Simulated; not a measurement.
**C₂H₉NOSi: one molecule under many settings**

Aim: run C₂H₉NOSi under a spread of inputs, and see what each costs and gives.

Program: an electronic-structure code, Gaussian basis. Level of theory: the settings change from run to run. These are calculated values, not measurements.

**1. The geometry**

The geometry comes from an earlier relaxation with PBE0-D4 in a triple-zeta def2 set; it is a stationary point, not always the lowest conformer.

14 atoms, charge 0, spin multiplicity 1.

Atoms are counted from 1 here; the program's logs count them from 0.

Bond lengths: C1–O2 1.401 Å, C1–H6 1.090 Å, C1–H7 1.097 Å, C1–H8 1.100 Å, O2–C3 1.410 Å, C3–N4 1.430 Å, C3–H9 1.099 Å, C3–H10 1.093 Å, N4–Si5 1.727 Å, N4–H11 1.007 Å, Si5–H12 1.486 Å, Si5–H13 1.491 Å, Si5–H14 1.486 Å. Angles: O2–C1–H6 107.4°, O2–C1–H7 112.1°, O2–C1–H8 111.3°, H6–C1–H7 108.5°, H6–C1–H8 108.8°, H7–C1–H8 108.6°, C1–O2–C3 113.4°, O2–C3–N4 115.5°, O2–C3–H9 109.6°, O2–C3–H10 104.4°, N4–C3–H9 108.9°, N4–C3–H10 109.5°, H9–C3–H10 108.8°, C3–N4–Si5 122.4°, C3–N4–H11 114.6°, Si5–N4–H11 118.3°, N4–Si5–H12 107.4°, N4–Si5–H13 115.4° and more.

**2. wPBEh/def2-SVPD**

Set apart from the defaults: charge -1, multiplicity 2, atoms shaken by 0.08 Å.

Contents of in.yaml:

```yaml
crystal:
  periodic: [false, false, false]
  atoms:
    - {symbol: C, position_ang: [-0.897077, 1.823679, 0.054682]}
    - {symbol: O, position_ang: [0.293279, 1.126274, 0.657891]}
    - {symbol: C, position_ang: [-0.004139, -0.085808, 1.198122]}
    - {symbol: N, position_ang: [-0.304794, -0.945232, 0.102421]}
    - {symbol: Si, position_ang: [1.101099, -1.584783, -0.943533]}
    - {symbol: H, position_ang: [-0.503229, 2.831425, -0.093263]}
    - {symbol: H, position_ang: [-1.123910, 1.319321, -0.801420]}
    - {symbol: H, position_ang: [-1.735633, 1.855814, 0.654310]}
    - {symbol: H, position_ang: [-0.900860, 0.017964, 1.778722]}
    - {symbol: H, position_ang: [0.916159, -0.454222, 1.762837]}
    - {symbol: H, position_ang: [-1.228778, -1.200877, -0.145648]}
    - {symbol: H, position_ang: [2.254889, -1.669960, -0.246218]}
    - {symbol: H, position_ang: [1.298800, -0.472555, -2.040122]}
    - {symbol: H, position_ang: [0.475689, -2.724879, -1.589967]}
basis:
  gaussian: {orbitals: def2-SVPD}
total_charge: -1
magnetization: {spin_polarized: true, initial_magnetization: 1}
hamiltonian: {xc: {name: wPBEh}}
output: {forces: true}
```

Started as:

```
> dft run in.yaml --threads 4 --pin off --events-out ev --progress --plain --max-ram 10444MiB
```

The program printed:

```text
Functional definition: wPBEh
  name "wPBEh"
  cite "Heyd, Scuseria & Ernzerhof, J. Chem. Phys. 118, 8207 (2003) doi:10.1063/1.1564060"
  cite "Krukau, Vydrov, Izmaylov & Scuseria, J. Chem. Phys. 125, 224106 (2006) doi:10.1063/1.2404663"
  cite "Heyd & Scuseria, J. Chem. Phys. 120, 7274 (2004) doi:10.1063/1.1668634"
  cite "Ernzerhof & Perdew, J. Chem. Phys. 109, 3313 (1998) doi:10.1063/1.476928"
  cite "Perdew, Burke & Ernzerhof, Phys. Rev. Lett. 77, 3865 (1996) doi:10.1103/PhysRevLett.77.3865"
  parent pbe
  parameter a = 0.25
  parameter omega = 0.11/bohr
  exchange = wpbe_x - a*pbe_x_sr(omega) + a*exact_x_sr(omega)
  correlation = pbe_c
1519 factors; their error is unknown
220 factors; integrals over basis functions are off by at most 2.9e-7 eV
mean field evaluation 1: about -13613.8862 eV, gradient 2.5e1 eV
mean field evaluation 2: about -13610.7513 eV, gradient 3.5e1 eV
mean field evaluation 4: about -13617.1155 eV, gradient 2.2e0 eV
mean field evaluation 8: about -13617.1455 eV, gradient 2.7e-1 eV
mean field evaluation 16: about -13617.1899 eV, gradient 1.2e-2 eV
mean field evaluation 32: about -13617.1899 eV, gradient 3.6e-5 eV
mean field evaluation 64: about -13617.1234 eV, gradient 2.3e0 eV
mean field -13617.18990326 eV, -500.4224988821 hartree, gradient 6.7e-7 eV, S^2 0.751423; 9 other end points of the search recorded, 0 dependent functions left out
the calculation of the forces begins
reference -13617.18996838 eV, -500.4225012751 hartree; 26, 25 occupied and 153, 154 virtual orbitals, 1519 factors
Total energy: -13617.18996838 eV, -500.4225012751 hartree
Atom 0 at    -0.897077     1.823679     0.054682 Å, force     5.101517     0.268597     1.800607 eV/Å
Atom 1 at     0.293279     1.126274     0.657891 Å, force    -0.957940     3.844738    -0.040155 eV/Å
Atom 2 at    -0.004139    -0.085808     1.198122 Å, force     0.096177    -1.332554    -1.407173 eV/Å
Atom 3 at    -0.304794    -0.945232     0.102421 Å, force     3.235029    -2.010490    -0.433705 eV/Å
Atom 4 at     1.101099    -1.584783    -0.943533 Å, force    -4.252583     2.751503    -1.716655 eV/Å
Atom 5 at    -0.503229     2.831425    -0.093263 Å, force    -0.161452     0.269358    -0.378275 eV/Å
Atom 6 at    -1.123910     1.319321    -0.801420 Å, force    -0.751595    -1.370104    -3.080816 eV/Å
Atom 7 at    -1.735633     1.855814     0.654310 Å, force    -2.004916    -0.112053     2.051657 eV/Å
Atom 8 at    -0.900860     0.017964     1.778722 Å, force    -0.687443    -0.258688     1.328283 eV/Å
Atom 9 at     0.916159    -0.454222     1.762837 Å, force    -0.948119     0.429808    -0.323577 eV/Å
Atom 10 at    -1.228778    -1.200877    -0.145648 Å, force    -1.311609    -0.270789     0.003986 eV/Å
Atom 11 at     2.254889    -1.669960    -0.246218 Å, force     2.829922    -0.525831     2.048838 eV/Å
Atom 12 at     1.298800    -0.472555    -2.040122 Å, force     0.037291    -0.628057     0.472991 eV/Å
Atom 13 at     0.475689    -2.724879    -1.589967 Å, force    -0.224279    -1.055437    -0.326006 eV/Å
Dipole moment:     0.001456     0.155091     0.312541 e Å
```

Run time: 8 s. Hardware: 4 threads of AMD EPYC 9R45, shared host; peak memory 0.97 GiB.

Largest force 5.417 eV/Å, ⟨S²⟩ 0.751.

**3. rPW86-PBE/6-31G**

Set apart from the defaults: a grid of angular degree 47, a point charge of 1.00 e beside it.

Contents of in.yaml:

```yaml
crystal:
  periodic: [false, false, false]
  atoms:
    - {symbol: C, position_ang: [-0.796521, 1.843291, 0.050161]}
    - {symbol: O, position_ang: [0.291573, 1.234090, 0.689676]}
    - {symbol: C, position_ang: [0.014863, -0.071334, 1.144874]}
    - {symbol: N, position_ang: [-0.219191, -1.043354, 0.121789]}
    - {symbol: Si, position_ang: [1.000016, -1.507819, -1.009805]}
    - {symbol: H, position_ang: [-0.502716, 2.864375, -0.192246]}
    - {symbol: H, position_ang: [-1.068902, 1.328447, -0.879588]}
    - {symbol: H, position_ang: [-1.679281, 1.874635, 0.705737]}
    - {symbol: H, position_ang: [-0.851791, -0.049459, 1.820723]}
    - {symbol: H, position_ang: [0.901216, -0.351700, 1.718854]}
    - {symbol: H, position_ang: [-1.184409, -1.142463, -0.148397]}
    - {symbol: H, position_ang: [2.252088, -1.737700, -0.243841]}
    - {symbol: H, position_ang: [1.290271, -0.512023, -2.080473]}
    - {symbol: H, position_ang: [0.539887, -2.758087, -1.668663]}
basis:
  gaussian: {orbitals: 6-31G, final_grid: {core_spheres: 20, valence_spheres: 16, degree: 47}, point_charges: [{charge: 1.00, position_ang: [5.736, -0.865, 0.108]}]}
hamiltonian: {xc: {name: rPW86-PBE}}
output: {forces: true}
```

Same command.

The program printed:

```text
Functional definition: rPW86-PBE
  name "rPW86-PBE"
  cite "Murray, Lee & Langreth, J. Chem. Theory Comput. 5, 2754 (2009) doi:10.1021/ct900365q"
  cite "Perdew, Burke & Ernzerhof, Phys. Rev. Lett. 77, 3865 (1996) doi:10.1103/PhysRevLett.77.3865"
  parent pbe
  exchange = rpw86_x
  correlation = pbe_c
889 factors; integrals over basis functions are off by at most 2.0e-4 eV
mean field evaluation 1: about -13641.7112 eV, gradient 6.9e1 eV
mean field evaluation 2: about -13609.4833 eV, gradient 1.3e2 eV
mean field evaluation 4: about -13651.9013 eV, gradient 9.3e0 eV
mean field evaluation 8: about -13652.0783 eV, gradient 1.7e-1 eV
mean field evaluation 16: about -13652.0784 eV, gradient 2.4e-5 eV
mean field -13652.07839166 eV, -501.7046271825 hartree, gradient 2.4e-5 eV, S^2 0.000000; 0 other end points of the search recorded, 0 dependent functions left out
the calculation of the forces begins
reference -13652.07849185 eV, -501.7046308644 hartree; 25, 25 occupied and 42, 42 virtual orbitals, 889 factors
Total energy: -13652.07849185 eV, -501.7046308644 hartree
Atom 0 at    -0.796521     1.843291     0.050161 Å, force    -1.264665     0.986528    -0.815875 eV/Å
Atom 1 at     0.291573     1.234090     0.689676 Å, force     2.020143     0.819460     0.269758 eV/Å
Atom 2 at     0.014863    -0.071334     1.144874 Å, force    -0.103587    -1.111020     1.166330 eV/Å
Atom 3 at    -0.219191    -1.043354     0.121789 Å, force    -0.904082     0.093973     0.534245 eV/Å
Atom 4 at     1.000016    -1.507819    -1.009805 Å, force     0.240659    -0.426189    -1.037998 eV/Å
Atom 5 at    -0.502716     2.864375    -0.192246 Å, force     0.027883     0.224996    -0.058426 eV/Å
Atom 6 at    -1.068902     1.328447    -0.879588 Å, force    -0.146672    -0.080512    -0.262873 eV/Å
Atom 7 at    -1.679281     1.874635     0.705737 Å, force    -0.264095     0.041533     0.117307 eV/Å
Atom 8 at    -0.851791    -0.049459     1.820723 Å, force    -0.228570    -0.081237     0.187029 eV/Å
Atom 9 at     0.901216    -0.351700     1.718854 Å, force     0.207873    -0.073114     0.206642 eV/Å
Atom 10 at    -1.184409    -1.142463    -0.148397 Å, force    -0.494891    -0.286987    -0.076443 eV/Å
Atom 11 at     2.252088    -1.737700    -0.243841 Å, force     0.686334    -0.055962     0.316665 eV/Å
Atom 12 at     1.290271    -0.512023    -2.080473 Å, force     0.306972     0.289256    -0.363160 eV/Å
Atom 13 at     0.539887    -2.758087    -1.668663 Å, force     0.015793    -0.347665    -0.183133 eV/Å
Dipole moment:    -0.662618     0.014305    -0.087705 e Å
```

Wall time 0.65 s (4 threads of AMD EPYC 9R45, shared host); peak memory 0.64 GiB.

Largest force 2.197 eV/Å, dipole 3.21 D.

**4. wB97X/aug-cc-pVDZ**

Set apart from the defaults: charge -1, multiplicity 2.

in.yaml, as its differences from that of step 3:

```diff
@@ -18,4 +18,6 @@
 basis:
-  gaussian: {orbitals: 6-31G, final_grid: {core_spheres: 20, valence_spheres: 16, degree: 47}, point_charges: [{charge: 1.00, position_ang: [5.736, -0.865, 0.108]}]}
-hamiltonian: {xc: {name: rPW86-PBE}}
+  gaussian: {orbitals: aug-cc-pVDZ}
+total_charge: -1
+magnetization: {spin_polarized: true, initial_magnetization: 1}
+hamiltonian: {xc: {name: wB97X}}
 output: {forces: true}
```

Same command.

The program printed:

```text
Functional definition: wB97X
  name "wB97X"
  cite "Chai & Head-Gordon, J. Chem. Phys. 128, 084106 (2008) doi:10.1063/1.2834918"
  cite "Becke, J. Chem. Phys. 107, 8554 (1997) doi:10.1063/1.475007"
  parameter omega = 0.3/bohr
  parameter cx = 0.157706
  parameter cx1 = 0.726479
  parameter cx2 = 1.04760
  parameter cx3 = -5.70635
  parameter cx4 = 13.2794
  parameter css1 = -4.33879
  parameter css2 = 18.2308
  parameter css3 = -31.7430
  parameter css4 = 17.2901
  parameter cos1 = 2.37031
  parameter cos2 = -11.3995
  parameter cos3 = 6.58405
  parameter cos4 = -3.78132
  # The coefficients of nought are those of the uniform gas.
  exchange = spin_sum(e_x_unif_sr(omega)*poly(b97_u_x, 1 - cx, cx1, cx2, cx3, cx4)) + cx*exact_x_sr(omega)
      + exact_x_lr(omega)
  correlation = spin_sum(e_c_pw_same_spin*poly(b97_u_same, 1, css1, css2, css3, css4))
      + integral(e_c_pw_opposite_spin*poly(b97_u_opposite, 1, cos1, cos2, cos3, cos4))
1789 factors; their error is unknown
811 factors; integrals over basis functions are off by at most 4.1e-6 eV
mean field evaluation 1: about -13630.2096 eV, gradient 2.4e1 eV
mean field evaluation 2: about -13631.3541 eV, gradient 2.1e1 eV
mean field evaluation 4: about -13633.3774 eV, gradient 1.6e0 eV
mean field evaluation 8: about -13633.5343 eV, gradient 2.9e-1 eV
mean field evaluation 16: about -13633.5506 eV, gradient 1.2e-2 eV
mean field evaluation 32: about -13633.5507 eV, gradient 1.2e-4 eV
mean field -13633.55065963 eV, -501.0237455889 hartree, gradient 3.3e-6 eV, S^2 0.750568; 6 other end points of the search recorded, 0 dependent functions left out
the calculation of the forces begins
reference -13633.55067181 eV, -501.0237460363 hartree; 26, 25 occupied and 174, 175 virtual orbitals, 1789 factors
Total energy: -13633.55067181 eV, -501.0237460363 hartree
Atom 0 at    -0.796521     1.843291     0.050161 Å, force    -0.245107     0.082927    -0.052365 eV/Å
Atom 1 at     0.291573     1.234090     0.689676 Å, force     0.499920     0.173716     0.096902 eV/Å
Atom 2 at     0.014863    -0.071334     1.144874 Å, force    -0.087379    -0.201491     0.025586 eV/Å
Atom 3 at    -0.219191    -1.043354     0.121789 Å, force    -0.018025     0.095039     0.389263 eV/Å
Atom 4 at     1.000016    -1.507819    -1.009805 Å, force    -0.074813    -0.069285    -0.261346 eV/Å
Atom 5 at    -0.502716     2.864375    -0.192246 Å, force     0.097276     0.269915    -0.053225 eV/Å
Atom 6 at    -1.068902     1.328447    -0.879588 Å, force    -0.091119    -0.118275    -0.148069 eV/Å
Atom 7 at    -1.679281     1.874635     0.705737 Å, force    -0.135293    -0.040280     0.026657 eV/Å
Atom 8 at    -0.851791    -0.049459     1.820723 Å, force    -0.165685    -0.013666     0.076551 eV/Å
Atom 9 at     0.901216    -0.351700     1.718854 Å, force     0.217523    -0.047199     0.133196 eV/Å
Atom 10 at    -1.184409    -1.142463    -0.148397 Å, force    -0.401272    -0.069913    -0.091549 eV/Å
Atom 11 at     2.252088    -1.737700    -0.243841 Å, force     0.246058    -0.033063     0.118247 eV/Å
Atom 12 at     1.290271    -0.512023    -2.080473 Å, force     0.123935     0.133751    -0.165545 eV/Å
Atom 13 at     0.539887    -2.758087    -1.668663 Å, force     0.033981    -0.162175    -0.094304 eV/Å
Dipole moment:     2.121173     0.131568     0.014630 e Å
```

It took 34 s on 4 threads of AMD EPYC 9R45, shared host; peak memory 1.6 GiB.

Largest force 0.538 eV/Å, ⟨S²⟩ 0.751.

**5. LC-wPBE/def2-SVP**

Set apart from the defaults: unrestricted orbitals, relativity set to scalar, the search for lower states set to off.

in.yaml, as its differences from that of step 4:

```diff
@@ -18,6 +18,6 @@
 basis:
-  gaussian: {orbitals: aug-cc-pVDZ}
-total_charge: -1
-magnetization: {spin_polarized: true, initial_magnetization: 1}
-hamiltonian: {xc: {name: wB97X}}
+  gaussian: {orbitals: def2-SVP}
+magnetization: {spin_polarized: true, initial_magnetization: 0}
+hamiltonian: {xc: {name: LC-wPBE}, pseudopotentials: {relativity: scalar}}
+scf: {lower_state_search: off}
 output: {forces: true}
```

Same command.

The program printed:

```text
Functional definition: LC-wPBE
  name "LC-wPBE"
  cite "Vydrov & Scuseria, J. Chem. Phys. 125, 234109 (2006) doi:10.1063/1.2409292"
  cite "Heyd & Scuseria, J. Chem. Phys. 120, 7274 (2004) doi:10.1063/1.1668634"
  cite "Ernzerhof & Perdew, J. Chem. Phys. 109, 3313 (1998) doi:10.1063/1.476928"
  cite "Perdew, Burke & Ernzerhof, Phys. Rev. Lett. 77, 3865 (1996) doi:10.1103/PhysRevLett.77.3865"
  parent pbe
  parameter omega = 0.4/bohr
  exchange = pbe_x_sr(omega) + exact_x_lr(omega)
  correlation = pbe_c
these checks for a lower state are left out or cut short: stability, starts, cluster_reference, orbital_swaps, neighbouring_geometries, increment
1349 factors; their error is unknown
450 factors; integrals over basis functions are off by at most 1.6e-5 eV
mean field evaluation 1: about -13636.8842 eV, gradient 3.0e1 eV
mean field evaluation 2: about -13638.1353 eV, gradient 2.5e1 eV
mean field evaluation 4: about -13640.4927 eV, gradient 9.1e-1 eV
mean field evaluation 8: about -13640.4193 eV, gradient 2.0e-1 eV
mean field evaluation 16: about -13640.4195 eV, gradient 1.2e-4 eV
mean field -13640.41946439 eV, -501.2761695079 hartree, gradient 6.1e-6 eV, S^2 0.000000; 0 other end points of the search recorded, 0 dependent functions left out
the calculation of the forces begins
reference -13640.41946440 eV, -501.2761695082 hartree; 25, 25 occupied and 94, 94 virtual orbitals, 1349 factors
Total energy: -13640.41946440 eV, -501.2761695082 hartree
Relativity: scalar
Atom 0 at    -0.796521     1.843291     0.050161 Å, force     0.381223    -0.189635     0.238920 eV/Å
Atom 1 at     0.291573     1.234090     0.689676 Å, force    -0.223495    -0.186324    -0.056530 eV/Å
Atom 2 at     0.014863    -0.071334     1.144874 Å, force     0.091908     0.266029    -0.285336 eV/Å
Atom 3 at    -0.219191    -1.043354     0.121789 Å, force    -0.005093     0.198431     0.233686 eV/Å
Atom 4 at     1.000016    -1.507819    -1.009805 Å, force     0.195892    -0.076937    -0.151705 eV/Å
Atom 5 at    -0.502716     2.864375    -0.192246 Å, force     0.029856     0.258125    -0.078194 eV/Å
Atom 6 at    -1.068902     1.328447    -0.879588 Å, force    -0.079198    -0.102086    -0.203249 eV/Å
Atom 7 at    -1.679281     1.874635     0.705737 Å, force    -0.194607     0.030065     0.107652 eV/Å
Atom 8 at    -0.851791    -0.049459     1.820723 Å, force    -0.175825    -0.014213     0.172275 eV/Å
Atom 9 at     0.901216    -0.351700     1.718854 Å, force     0.184317    -0.078620     0.180877 eV/Å
Atom 10 at    -1.184409    -1.142463    -0.148397 Å, force    -0.272221    -0.062747    -0.077863 eV/Å
Atom 11 at     2.252088    -1.737700    -0.243841 Å, force     0.051948    -0.017255     0.001964 eV/Å
Atom 12 at     1.290271    -0.512023    -2.080473 Å, force     0.009486     0.022770    -0.049116 eV/Å
Atom 13 at     0.539887    -2.758087    -1.668663 Å, force     0.005808    -0.047601    -0.033382 eV/Å
Dipole moment:    -0.421389    -0.014584    -0.007788 e Å
Checks for a lower state left out: stability, starts, cluster_reference, orbital_swaps, neighbouring_geometries, increment
```

Wall time 0.75 s (4 threads of AMD EPYC 9R45, shared host); peak memory 0.64 GiB.

Largest force 0.488 eV/Å, dipole 2.03 D, ⟨S²⟩ 0.000.

**6. HSE06/STO-3G**

Options: D4 dispersion, relativity set to none.

in.yaml, as its differences from that of step 5:

```diff
@@ -18,6 +18,4 @@
 basis:
-  gaussian: {orbitals: def2-SVP}
-magnetization: {spin_polarized: true, initial_magnetization: 0}
-hamiltonian: {xc: {name: LC-wPBE}, pseudopotentials: {relativity: scalar}}
-scf: {lower_state_search: off}
+  gaussian: {orbitals: STO-3G}
+hamiltonian: {xc: {name: HSE06}, dispersion: d4, pseudopotentials: {relativity: none}}
 output: {forces: true}
```

The command is unchanged.

The program printed:

```text
Functional definition: HSE06
  name "HSE06"
  cite "Heyd, Scuseria & Ernzerhof, J. Chem. Phys. 118, 8207 (2003) doi:10.1063/1.1564060"
  cite "Krukau, Vydrov, Izmaylov & Scuseria, J. Chem. Phys. 125, 224106 (2006) doi:10.1063/1.2404663"
  cite "Heyd & Scuseria, J. Chem. Phys. 120, 7274 (2004) doi:10.1063/1.1668634"
  cite "Ernzerhof & Perdew, J. Chem. Phys. 109, 3313 (1998) doi:10.1063/1.476928"
  cite "Perdew, Burke & Ernzerhof, Phys. Rev. Lett. 77, 3865 (1996) doi:10.1103/PhysRevLett.77.3865"
  parent pbe
  parameter a = 0.25
  parameter omega = 0.11/bohr
  # The whole range is PBE's own exchange, as in plane waves. The composition of these papers is wPBEh.
  exchange = pbe_x - a*pbe_x_sr(omega) + a*exact_x_sr(omega)
  correlation = pbe_c
510 factors; integrals over basis functions are off by at most 3.7e-5 eV
90 factors; integrals over basis functions are off by at most 2.1e-7 eV
mean field evaluation 1: about -13458.4859 eV, gradient 2.4e1 eV
mean field evaluation 2: about -13458.9524 eV, gradient 2.2e1 eV
mean field evaluation 4: about -13460.2617 eV, gradient 4.0e-1 eV
mean field evaluation 8: about -13460.2435 eV, gradient 3.6e-2 eV
mean field -13460.24352109 eV, -494.6548257193 hartree, gradient 2.7e-5 eV, S^2 0.000000; 0 other end points of the search recorded, 0 dependent functions left out
the calculation of the forces begins
reference -13460.24354641 eV, -494.6548266499 hartree; 25, 25 occupied and 13, 13 virtual orbitals, 510 factors
Total energy: -13460.45960244 eV, -494.6627665623 hartree
Atom 0 at    -0.796521     1.843291     0.050161 Å, force    -1.154732    -0.074091    -0.282236 eV/Å
Atom 1 at     0.291573     1.234090     0.689676 Å, force     2.920427     1.708831     0.369868 eV/Å
Atom 2 at     0.014863    -0.071334     1.144874 Å, force    -0.833533    -0.694699     0.418851 eV/Å
Atom 3 at    -0.219191    -1.043354     0.121789 Å, force     0.740145    -0.974092    -0.313680 eV/Å
Atom 4 at     1.000016    -1.507819    -1.009805 Å, force     1.088218    -0.557830    -0.843879 eV/Å
Atom 5 at    -0.502716     2.864375    -0.192246 Å, force     0.123132     0.551221    -0.156941 eV/Å
Atom 6 at    -1.068902     1.328447    -0.879588 Å, force    -0.349098    -0.132801    -0.504777 eV/Å
Atom 7 at    -1.679281     1.874635     0.705737 Å, force    -0.549618     0.107771     0.088742 eV/Å
Atom 8 at    -0.851791    -0.049459     1.820723 Å, force    -0.552402    -0.191178     0.497681 eV/Å
Atom 9 at     0.901216    -0.351700     1.718854 Å, force     0.654101    -0.136534     0.452583 eV/Å
Atom 10 at    -1.184409    -1.142463    -0.148397 Å, force    -1.329070    -0.017655    -0.342081 eV/Å
Atom 11 at     2.252088    -1.737700    -0.243841 Å, force    -0.839976     0.154413    -0.535473 eV/Å
Atom 12 at     1.290271    -0.512023    -2.080473 Å, force    -0.239875    -0.591259     0.709772 eV/Å
Atom 13 at     0.539887    -2.758087    -1.668663 Å, force     0.322280     0.847905     0.441571 eV/Å
Dipole moment:    -0.275438    -0.067067    -0.106720 e Å
```

Run time: 0.35 s. Hardware: 4 threads of AMD EPYC 9R45, shared host; peak memory 0.64 GiB.

Largest force 3.404 eV/Å, dipole 1.45 D.

(Part 1 of 2 ends here.)
